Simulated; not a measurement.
# Molecular dynamics of Ti₄Al₁₂HCl

Input:

```yaml
crystal:
  lattice:
    - [5.594164, 0.0, 0.0]
    - [0.0, 7.911342, 0.0]
    - [0.0, 0.0, 19.195623]
  atoms:
    - { symbol: Ti, position: [0.0, 0.0, 0.0520952] }
    - { symbol: Al, position: [0.5, 0.0, 0.0520952] }
    - { symbol: Al, position: [0.25, 0.25, 0.1249525] }
    - { symbol: Al, position: [0.75, 0.25, 0.1249525] }
    - { symbol: Ti, position: [0.5, 0.0, 0.1978098] }
    - { symbol: Al, position: [0.0, 0.0, 0.1978098] }
    - { symbol: Al, position: [0.75, 0.25, 0.2706671] }
    - { symbol: Al, position: [0.25, 0.25, 0.2706671] }
    - { symbol: Ti, position: [0.0, 0.5, 0.0520952] }
    - { symbol: Al, position: [0.5, 0.5, 0.0520952] }
    - { symbol: Al, position: [0.25, 0.75, 0.1249525] }
    - { symbol: Al, position: [0.75, 0.75, 0.1249525] }
    - { symbol: Ti, position: [0.5, 0.5, 0.1978098] }
    - { symbol: Al, position: [0.0, 0.5, 0.1978098] }
    - { symbol: Al, position: [0.75, 0.75, 0.2706671] }
    - { symbol: Al, position: [0.25, 0.75, 0.2706671] }
    - { symbol: Cl, position: [-0.0096926, 0.7328121, 0.5365143] }
    - { symbol: H, position: [0.152098, 0.8324063, 0.5599571] }
basis:
  ecutwfc: 200.0
kpoints:
  mp_grid: { grid: [3, 2, 1] }
hamiltonian:
  xc: pbe
  dispersion: d3bj
  pseudopotentials: { kind: paw, paw: { folder: soft_1 } }
scf:
  occupations: { method: fermi_dirac, width: 0.1 }
  lower_state_search: "off"
  max_iter: 90
md:
  timestep: 0.5
  n_steps: 200
  ensemble: nve
  initial_velocities: zero
  seed: 275811
  initial_site_velocities:
    - { site: 16, velocity: [0.002488, 0.0, -0.006837] }
    - { site: 17, velocity: [0.002488, 0.0, -0.006837] }
  constraints: [{ sites: [0, 1, 8, 9] }]
```

Run as:

```bash
$ dft run input.yaml --threads 2 --pin off --max-ram 5120MiB --backend cpu --events-out ev --progress --plain --runs-dir out
```

It starts from an unrelaxed structure (largest force component 1.32 eV/Å).

Output, in part (step lines):

```
md step     0: t =     0.00 fs  T =    55.3 K  F+E_penalty+E_count = -17530.35436572 eV  E_kin = 0.100010 eV  conserved = -17530.25435603 eV  (13 SCF iters)
[... lines left out ...]
```

The steps, from the saved trajectory:

| time (fs) | T (K) | potential energy less start (eV) | conserved less start (meV/atom) |
| --- | --- | --- | --- |
| 0 | 55 | 0.000 | 0.00 |
| 3 | 59 | -0.006 | 0.00 |
| 6 | 61 | -0.011 | 0.00 |
| 9 | 70 | -0.026 | 0.00 |
| 12 | 76 | -0.038 | 0.00 |
| 15 | 88 | -0.059 | 0.00 |
| 18 | 96 | -0.074 | 0.00 |
| 21 | 108 | -0.095 | 0.00 |
| 24 | 115 | -0.109 | 0.00 |
| 27 | 125 | -0.126 | 0.00 |
| 30 | 130 | -0.135 | 0.00 |
| 33 | 136 | -0.146 | 0.00 |
| 36 | 137 | -0.148 | 0.00 |
| 39 | 140 | -0.153 | 0.00 |
| 42 | 138 | -0.149 | 0.00 |
| 45 | 138 | -0.150 | 0.00 |
| 48 | 134 | -0.143 | 0.00 |
| 51 | 133 | -0.141 | 0.00 |
| 54 | 129 | -0.133 | 0.00 |
| 57 | 128 | -0.132 | 0.00 |
| 60 | 125 | -0.126 | 0.00 |
| 63 | 125 | -0.127 | 0.00 |
| 66 | 123 | -0.123 | 0.00 |
| 69 | 124 | -0.125 | 0.00 |
| 72 | 123 | -0.123 | 0.00 |
| 75 | 125 | -0.127 | 0.00 |
| 78 | 125 | -0.126 | 0.00 |
| 81 | 127 | -0.130 | 0.00 |
| 84 | 127 | -0.130 | 0.00 |
| 87 | 129 | -0.134 | 0.00 |
| 90 | 129 | -0.134 | 0.00 |
| 93 | 132 | -0.138 | 0.00 |
| 96 | 132 | -0.138 | 0.00 |
| 99 | 134 | -0.142 | 0.00 |

The run went to its last step. The conserved energy stayed within 0.004 meV per atom of its start (net change -0.0013 meV per atom), so the integration is sound. A run of 0.1 ps of so small a system gives no equilibrium averages. The plane-wave cutoff is below what these datasets need, so energies and pressures aren't converged. Limits of this set-up: coarse k mesh, thin slab, slab without dipole correction.

Mean squared displacements from the first frame to the last: Ti 0.01 Å², Al 0.02 Å², Cl 0.58 Å², H 1.26 Å².

Last frame:

```xyz
18
Lattice="5.5942 0.0000 0.0000 0.0000 7.9113 0.0000 0.0000 0.0000 19.1956" Properties=species:S:1:pos:R:3
Ti 0.000 0.000 1.000
Al 2.797 0.000 1.000
Al 1.380 1.978 2.216
Al 4.215 1.978 2.216
Ti 2.797 -0.001 3.636
Al 0.000 -0.001 3.852
Al 4.135 1.978 5.019
Al 1.459 1.979 5.019
Ti 0.000 3.956 1.000
Al 2.797 3.956 1.000
Al 1.380 5.934 2.217
Al 4.214 5.934 2.217
Ti 2.797 3.956 3.635
Al 0.000 3.957 3.851
Al 4.135 5.933 5.022
Al 1.459 5.932 5.024
Cl 0.190 5.799 9.575
H 1.274 6.524 9.709
```

Run time: 7.3 min on 2 threads of Arm Neoverse V1 (shared host), peak memory 0.55 GiB.
